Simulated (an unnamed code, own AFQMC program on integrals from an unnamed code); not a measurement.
# GeC (singlet): AFQMC on the coupled-cluster ladder at distance Ge1–C2 = 1.521 Å, cc-pVDZ

Aim: compute GeC (singlet) with auxiliary-field quantum Monte Carlo on the same integrals as coupled cluster, and set the energies side by side.

The runs use the unnamed code, Gaussian basis, and an in-house AFQMC program on its integrals; all values are calculated; cc-pVDZ, frozen cores.

The runs, in order: PBE (unrestricted); r2SCAN (unrestricted); PBE0 (unrestricted); B3LYP (unrestricted); wB97M-V (unrestricted); B2PLYP (unrestricted); CCSD(T) on RHF; CCSDT(Q) on RHF; CCSDTQ on RHF; Phaseless AFQMC, CISD trial on RHF; Phaseless AFQMC, single-determinant trial on RHF; Phaseless AFQMC, CISD trial on RHF; UHF; CCSDT(Q) on UHF; CCSDTQ on UHF; Phaseless AFQMC, CISD trial on UHF; Phaseless AFQMC, single-determinant trial on UHF; Free-projection AFQMC, CISD trial on UHF; Phaseless AFQMC, CISD trial on UHF; Phaseless AFQMC, CISD trial on UHF.

9 further runs of the same task are left out: 2 for a known fault of the program, 7 that didn't finish.

### 1 The system

The geometry derives from a PBE0/def2-TZVP stationary point (not a proven minimum). One bond is set to the value named and the two fragments are kept rigid. No spin-orbit coupling is included. The filled d shell of Ge may be among the frozen orbitals whatever the setting's name suggests; the logs give the count.

2 atoms, charge 0, spin multiplicity 1.

Atoms are counted from 1 here; the program's logs count them from 0.

Bond lengths: Ge1–C2 1.521 Å.

### 2 PBE (unrestricted)

in.yaml reads:

```yaml
crystal:
  periodic: [false, false, false]
  atoms:
    - {symbol: Ge, position_ang: [0.000000, 0.000000, 0.000000]}
    - {symbol: C, position_ang: [0.000000, 0.000000, 1.521000]}
basis:
  gaussian: {orbitals: cc-pVDZ}
magnetization: {spin_polarized: true, initial_magnetization: 0}
hamiltonian: {xc: {name: PBE}}
output: {orbitals: {seedname: orbitals}}
```

Launch:

```console
$ dft run in.yaml --threads 1 --pin off --events-out ev --progress --plain --max-ram 1382MiB
```

Log (excerpt; [...] marks lines left out):

```text
Functional definition: PBE
  name "PBE"
  cite "Perdew, Burke & Ernzerhof, Phys. Rev. Lett. 77, 3865 (1996) doi:10.1103/PhysRevLett.77.3865"
  parent pbe
[...]
462 factors; integrals over basis functions are off by at most 1.0e-3 eV
[...]
mean field -57537.13565632 eV, -2114.4507352985 hartree, gradient 2.1e-5 eV, S^2 0.688030; 11 other end points of the search recorded, 0 dependent functions left out
reference -57537.13567783 eV, -2114.4507360889 hartree; 19, 19 occupied and 22, 22 virtual orbitals, 462 factors
Total energy: -57537.13567783 eV, -2114.4507360889 hartree
```

Run time: 3.8 s. Hardware: 1 thread of Arm Neoverse V2, shared host.

From the report: ⟨S²⟩ of the determinant 0.688 (pure singlet: 0.00). The determinant is far from a pure spin state, so its energy mixes those of several spin states (harmless only where they are near-degenerate, as at dissociation).

### 3 r2SCAN (unrestricted)

Changes to in.yaml since step 2:

```diff
@@ -8,3 +8,2 @@
 magnetization: {spin_polarized: true, initial_magnetization: 0}
-hamiltonian: {xc: {name: PBE}}
-output: {orbitals: {seedname: orbitals}}
+hamiltonian: {xc: {name: r2SCAN}}
```

Launched as before.

Log (excerpt; [...] marks lines left out):

```text
Functional definition: r2SCAN
  name "r2SCAN"
  cite "Furness, Kaplan, Ning, Perdew & Sun, J. Phys. Chem. Lett. 11, 8208 (2020) doi:10.1021/acs.jpclett.0c02405"
  cite "Furness, Kaplan, Ning, Perdew & Sun, J. Phys. Chem. Lett. 11, 9248 (2020) doi:10.1021/acs.jpclett.0c03077"
  parent r2scan
[...]
462 factors; integrals over basis functions are off by at most 1.0e-3 eV
[...]
mean field -57546.06427823 eV, -2114.7788561016 hartree, gradient 1.7e-5 eV, S^2 0.857413; 18 other end points of the search recorded, 0 dependent functions left out
reference -57546.06428586 eV, -2114.7788563821 hartree; 19, 19 occupied and 22, 22 virtual orbitals, 462 factors
Total energy: -57546.06428586 eV, -2114.7788563821 hartree
```

Run time: 23 s. Hardware: 1 thread of Arm Neoverse V2, shared host.

From the report: ⟨S²⟩ of the determinant 0.857 (pure singlet: 0.00). The determinant is far from a pure spin state, so its energy mixes those of several spin states (harmless only where they are near-degenerate, as at dissociation).

### 4 PBE0 (unrestricted)

Changes to in.yaml since step 3:

```diff
@@ -8,2 +8,3 @@
 magnetization: {spin_polarized: true, initial_magnetization: 0}
-hamiltonian: {xc: {name: r2SCAN}}
+hamiltonian: {xc: {name: PBE0}}
+output: {orbitals: {seedname: orbitals}}
```

Same command.

Log (excerpt; [...] marks lines left out):

```text
Functional definition: PBE0
  name "PBE0"
  cite "Adamo & Barone, J. Chem. Phys. 110, 6158 (1999) doi:10.1063/1.478522"
  cite "Perdew, Burke & Ernzerhof, Phys. Rev. Lett. 77, 3865 (1996) doi:10.1103/PhysRevLett.77.3865"
  parent pbe
[...]
462 factors; integrals over basis functions are off by at most 1.0e-3 eV
[...]
mean field -57538.40469156 eV, -2114.4973714832 hartree, gradient 1.2e-5 eV, S^2 0.858320; 10 other end points of the search recorded, 0 dependent functions left out
reference -57538.40470788 eV, -2114.4973720831 hartree; 19, 19 occupied and 22, 22 virtual orbitals, 462 factors
Total energy: -57538.40470788 eV, -2114.4973720831 hartree
```

It took 6.5 s on 1 thread of Arm Neoverse V2, shared host.

From the report: ⟨S²⟩ of the determinant 0.858 (pure singlet: 0.00). The determinant is far from a pure spin state, so its energy mixes those of several spin states (harmless only where they are near-degenerate, as at dissociation).

### 5 B3LYP (unrestricted)

Changes to in.yaml since step 4:

```diff
@@ -8,3 +8,2 @@
 magnetization: {spin_polarized: true, initial_magnetization: 0}
-hamiltonian: {xc: {name: PBE0}}
-output: {orbitals: {seedname: orbitals}}
+hamiltonian: {xc: {name: B3LYP}}
```

Launched as before.

Log (excerpt; [...] marks lines left out):

```text
Functional definition: B3LYP
  name "B3LYP"
  cite "Stephens, Devlin, Chabalowski & Frisch, J. Phys. Chem. 98, 11623 (1994) doi:10.1021/j100096a001"
  cite "Becke, Phys. Rev. A 38, 3098 (1988) doi:10.1103/PhysRevA.38.3098"
  cite "Lee, Yang & Parr, Phys. Rev. B 37, 785 (1988) doi:10.1103/PhysRevB.37.785"
  cite "Vosko, Wilk & Nusair, Can. J. Phys. 58, 1200 (1980) doi:10.1139/p80-159"
[...]
462 factors; integrals over basis functions are off by at most 1.0e-3 eV
[...]
mean field -57548.18901137 eV, -2114.8569386043 hartree, gradient 1.8e-5 eV, S^2 0.813026; 7 other end points of the search recorded, 0 dependent functions left out
reference -57548.18916395 eV, -2114.8569442116 hartree; 19, 19 occupied and 22, 22 virtual orbitals, 462 factors
Total energy: -57548.18916395 eV, -2114.8569442116 hartree
```

Run time: 3.9 s. Hardware: 1 thread of Arm Neoverse V2, shared host.

From the report: ⟨S²⟩ of the determinant 0.813 (pure singlet: 0.00). The determinant is far from a pure spin state, so its energy mixes those of several spin states (harmless only where they are near-degenerate, as at dissociation).

### 6 wB97M-V (unrestricted)

Changes to in.yaml since step 5:

```diff
@@ -8,2 +8,3 @@
 magnetization: {spin_polarized: true, initial_magnetization: 0}
-hamiltonian: {xc: {name: B3LYP}}
+hamiltonian: {xc: {name: wB97M-V}}
+output: {orbitals: {seedname: orbitals}}
```

Launched as before.

Log (excerpt; [...] marks lines left out):

```text
Functional definition: wB97M-V
  name "wB97M-V"
  cite "Mardirossian & Head-Gordon, J. Chem. Phys. 144, 214110 (2016) doi:10.1063/1.4952647"
  cite "Becke, J. Chem. Phys. 107, 8554 (1997) doi:10.1063/1.475007"
  cite "Vydrov & Van Voorhis, J. Chem. Phys. 133, 244103 (2010) doi:10.1063/1.3521275"
  # Of w^i u^j: cxij and so on, Table III.
[...]
  gx(w, u) = 1 - cx + cx01*u + cx10*w
[...]
462 factors; integrals over basis functions are off by at most 1.0e-3 eV
121 factors; integrals over basis functions are off by at most 6.3e-6 eV
[...]
mean field -57543.32739664 eV, -2114.6782775584 hartree, gradient 4.5e-6 eV, S^2 0.820295; 9 other end points of the search recorded, 0 dependent functions left out
reference -57543.32742319 eV, -2114.6782785341 hartree; 19, 19 occupied and 22, 22 virtual orbitals, 462 factors
Total energy: -57543.32742319 eV, -2114.6782785341 hartree
```

Wall time 20 s (1 thread of Arm Neoverse V2, shared host).

From the report: ⟨S²⟩ of the determinant 0.820 (pure singlet: 0.00). The determinant is far from a pure spin state, so its energy mixes those of several spin states (harmless only where they are near-degenerate, as at dissociation).

### 7 B2PLYP (unrestricted)

Changes to in.yaml since step 6:

```diff
@@ -8,3 +8,3 @@
 magnetization: {spin_polarized: true, initial_magnetization: 0}
-hamiltonian: {xc: {name: wB97M-V}}
-output: {orbitals: {seedname: orbitals}}
+hamiltonian: {xc: {name: B2PLYP}}
+correlation: {electrons: outside_noble_gas}
```

The command is unchanged.

Log (excerpt; [...] marks lines left out):

```text
Functional definition: B2PLYP
  name "B2PLYP"
  cite "Grimme, J. Chem. Phys. 124, 034108 (2006) doi:10.1063/1.2148954"
  cite "Becke, Phys. Rev. A 38, 3098 (1988) doi:10.1103/PhysRevA.38.3098"
  cite "Lee, Yang & Parr, Phys. Rev. B 37, 785 (1988) doi:10.1103/PhysRevB.37.785"
[...]
462 factors; integrals over basis functions are off by at most 1.0e-3 eV
[...]
mean field -57532.85067237 eV, -2114.2932650426 hartree, gradient 4.9e-6 eV, S^2 0.987346; 13 other end points of the search recorded, 0 dependent functions left out
15 core orbitals not correlated: weight in the atoms' cores, before any rotation towards them, 0.992 or more for the frozen orbitals, at most 0.006 for the correlated occupied ones
reference -57532.85076883 eV, -2114.2932685876 hartree; 4, 4 occupied and 22, 22 virtual orbitals, 462 factors
second order -5.76936727 eV of doubles, -0.00000000 eV of singles
Total energy: -57534.40849799 eV, -2114.3505140785 hartree
```

Wall time 9 s (1 thread of Arm Neoverse V2, shared host).

From the report: ⟨S²⟩ of the determinant 0.987 (pure singlet: 0.00). The determinant is far from a pure spin state, so its energy mixes those of several spin states (harmless only where they are near-degenerate, as at dissociation).

### 8 CCSD(T) on RHF

in.yaml reads:

```yaml
crystal:
  periodic: [false, false, false]
  atoms:
    - {symbol: Ge, position_ang: [0.000000, 0.000000, 0.000000]}
    - {symbol: C, position_ang: [0.000000, 0.000000, 1.521000]}
basis:
  gaussian: {orbitals: cc-pVDZ}
magnetization: {spin_polarized: false}
correlation: {method: ccsd_t, electrons: outside_noble_gas, hamiltonian_folder: ham}
```

The command is unchanged.

Log (excerpt; [...] marks lines left out):

```text
Functional definition: HF
  name "HF"
  cite "Fock, Z. Phys. 61, 126 (1930) doi:10.1007/BF01340294"
  parent pbe
[...]
462 factors; integrals over basis functions are off by at most 1.0e-3 eV
[...]
mean field -57495.04361108 eV, -2112.9038811670 hartree, gradient 2.4e-6 eV, S^2 0.000000; 9 other end points of the search recorded, 0 dependent functions left out; unrestricted orbitals would lower it
[...]
reference -57495.04361108 eV, -2112.9038811670 hartree; 4, 4 occupied and 22, 22 virtual orbitals, 462 factors
second order -5.73024962 eV of doubles, -0.00000000 eV of singles
cycle   1  -6.38808559 eV  change    3.8e-3 eV  update   2.5e-3
[...]
cycle  10  -6.38959901 eV  change    4.1e-6 eV  update   2.0e-6
perturbative correction -0.49533520 eV, -0.0182032330 hartree
Total energy: -57501.92854530 eV, -2113.1568978327 hartree
```

Wall time 4.2 s (1 thread of Arm Neoverse V2, shared host).

From the report: correlation -6.8849 eV; T1 0.072; largest double amplitude 0.18.

This run also writes the integrals to the folder ham.

### 9 CCSDT(Q) on RHF

Changes to in.yaml since step 8:

```diff
@@ -8,2 +8,2 @@
 magnetization: {spin_polarized: false}
-correlation: {method: ccsd_t, electrons: outside_noble_gas, hamiltonian_folder: ham}
+correlation: {method: ccsdt_q, electrons: outside_noble_gas}
```

Same command.

Log (excerpt; [...] marks lines left out):

```text
Functional definition: HF
  name "HF"
  cite "Fock, Z. Phys. 61, 126 (1930) doi:10.1007/BF01340294"
  parent pbe
[...]
782 factors; integrals over basis functions are off by at most 1.1e-7 eV
[...]
mean field -57495.04386795 eV, -2112.9038906066 hartree, gradient 2.2e-6 eV, S^2 0.000000; 9 other end points of the search recorded, 0 dependent functions left out; unrestricted orbitals would lower it
[...]
reference -57495.04386795 eV, -2112.9038906066 hartree; 4, 4 occupied and 22, 22 virtual orbitals, 782 factors
second order -5.73025899 eV of doubles, -0.00000000 eV of singles
cycle   1  -5.64657520 eV  change    8.4e-2 eV  update   1.8e-1
[...]
cycle  20  -6.88789539 eV  change    3.2e-8 eV  update   1.7e-7
perturbative correction -0.07742895 eV, -0.0028454613 hartree
Total energy: -57502.00919228 eV, -2113.1598615547 hartree
```

It took 6 s on 1 thread of Arm Neoverse V2, shared host.

From the report: correlation -6.9653 eV; T1 0.076; largest double amplitude 0.23.

### 10 CCSDTQ on RHF

Changes to in.yaml since step 9:

```diff
@@ -8,2 +8,2 @@
 magnetization: {spin_polarized: false}
-correlation: {method: ccsdt_q, electrons: outside_noble_gas}
+correlation: {method: ccsdtq, electrons: outside_noble_gas}
```

Same command.

Log (excerpt; [...] marks lines left out):

```text
Functional definition: HF
  name "HF"
  cite "Fock, Z. Phys. 61, 126 (1930) doi:10.1007/BF01340294"
  parent pbe
[...]
782 factors; integrals over basis functions are off by at most 1.1e-7 eV
[...]
mean field -57495.04386795 eV, -2112.9038906066 hartree, gradient 2.2e-6 eV, S^2 0.000000; 9 other end points of the search recorded, 0 dependent functions left out; unrestricted orbitals would lower it
[...]
reference -57495.04386795 eV, -2112.9038906066 hartree; 4, 4 occupied and 22, 22 virtual orbitals, 782 factors
second order -5.73025899 eV of doubles, -0.00000000 eV of singles
cycle   1  -5.64657520 eV  change    8.4e-2 eV  update   1.8e-1
[...]
cycle  22  -6.94054367 eV  change   -2.7e-7 eV  update   1.3e-7
Total energy: -57501.98441162 eV, -2113.1589508821 hartree
```

Wall time 30 s (1 thread of Arm Neoverse V2, shared host); peak memory 0.26 GiB.

From the report: correlation -6.9405 eV; T1 0.075; largest double amplitude 0.23.

[end of part 1 of 3]
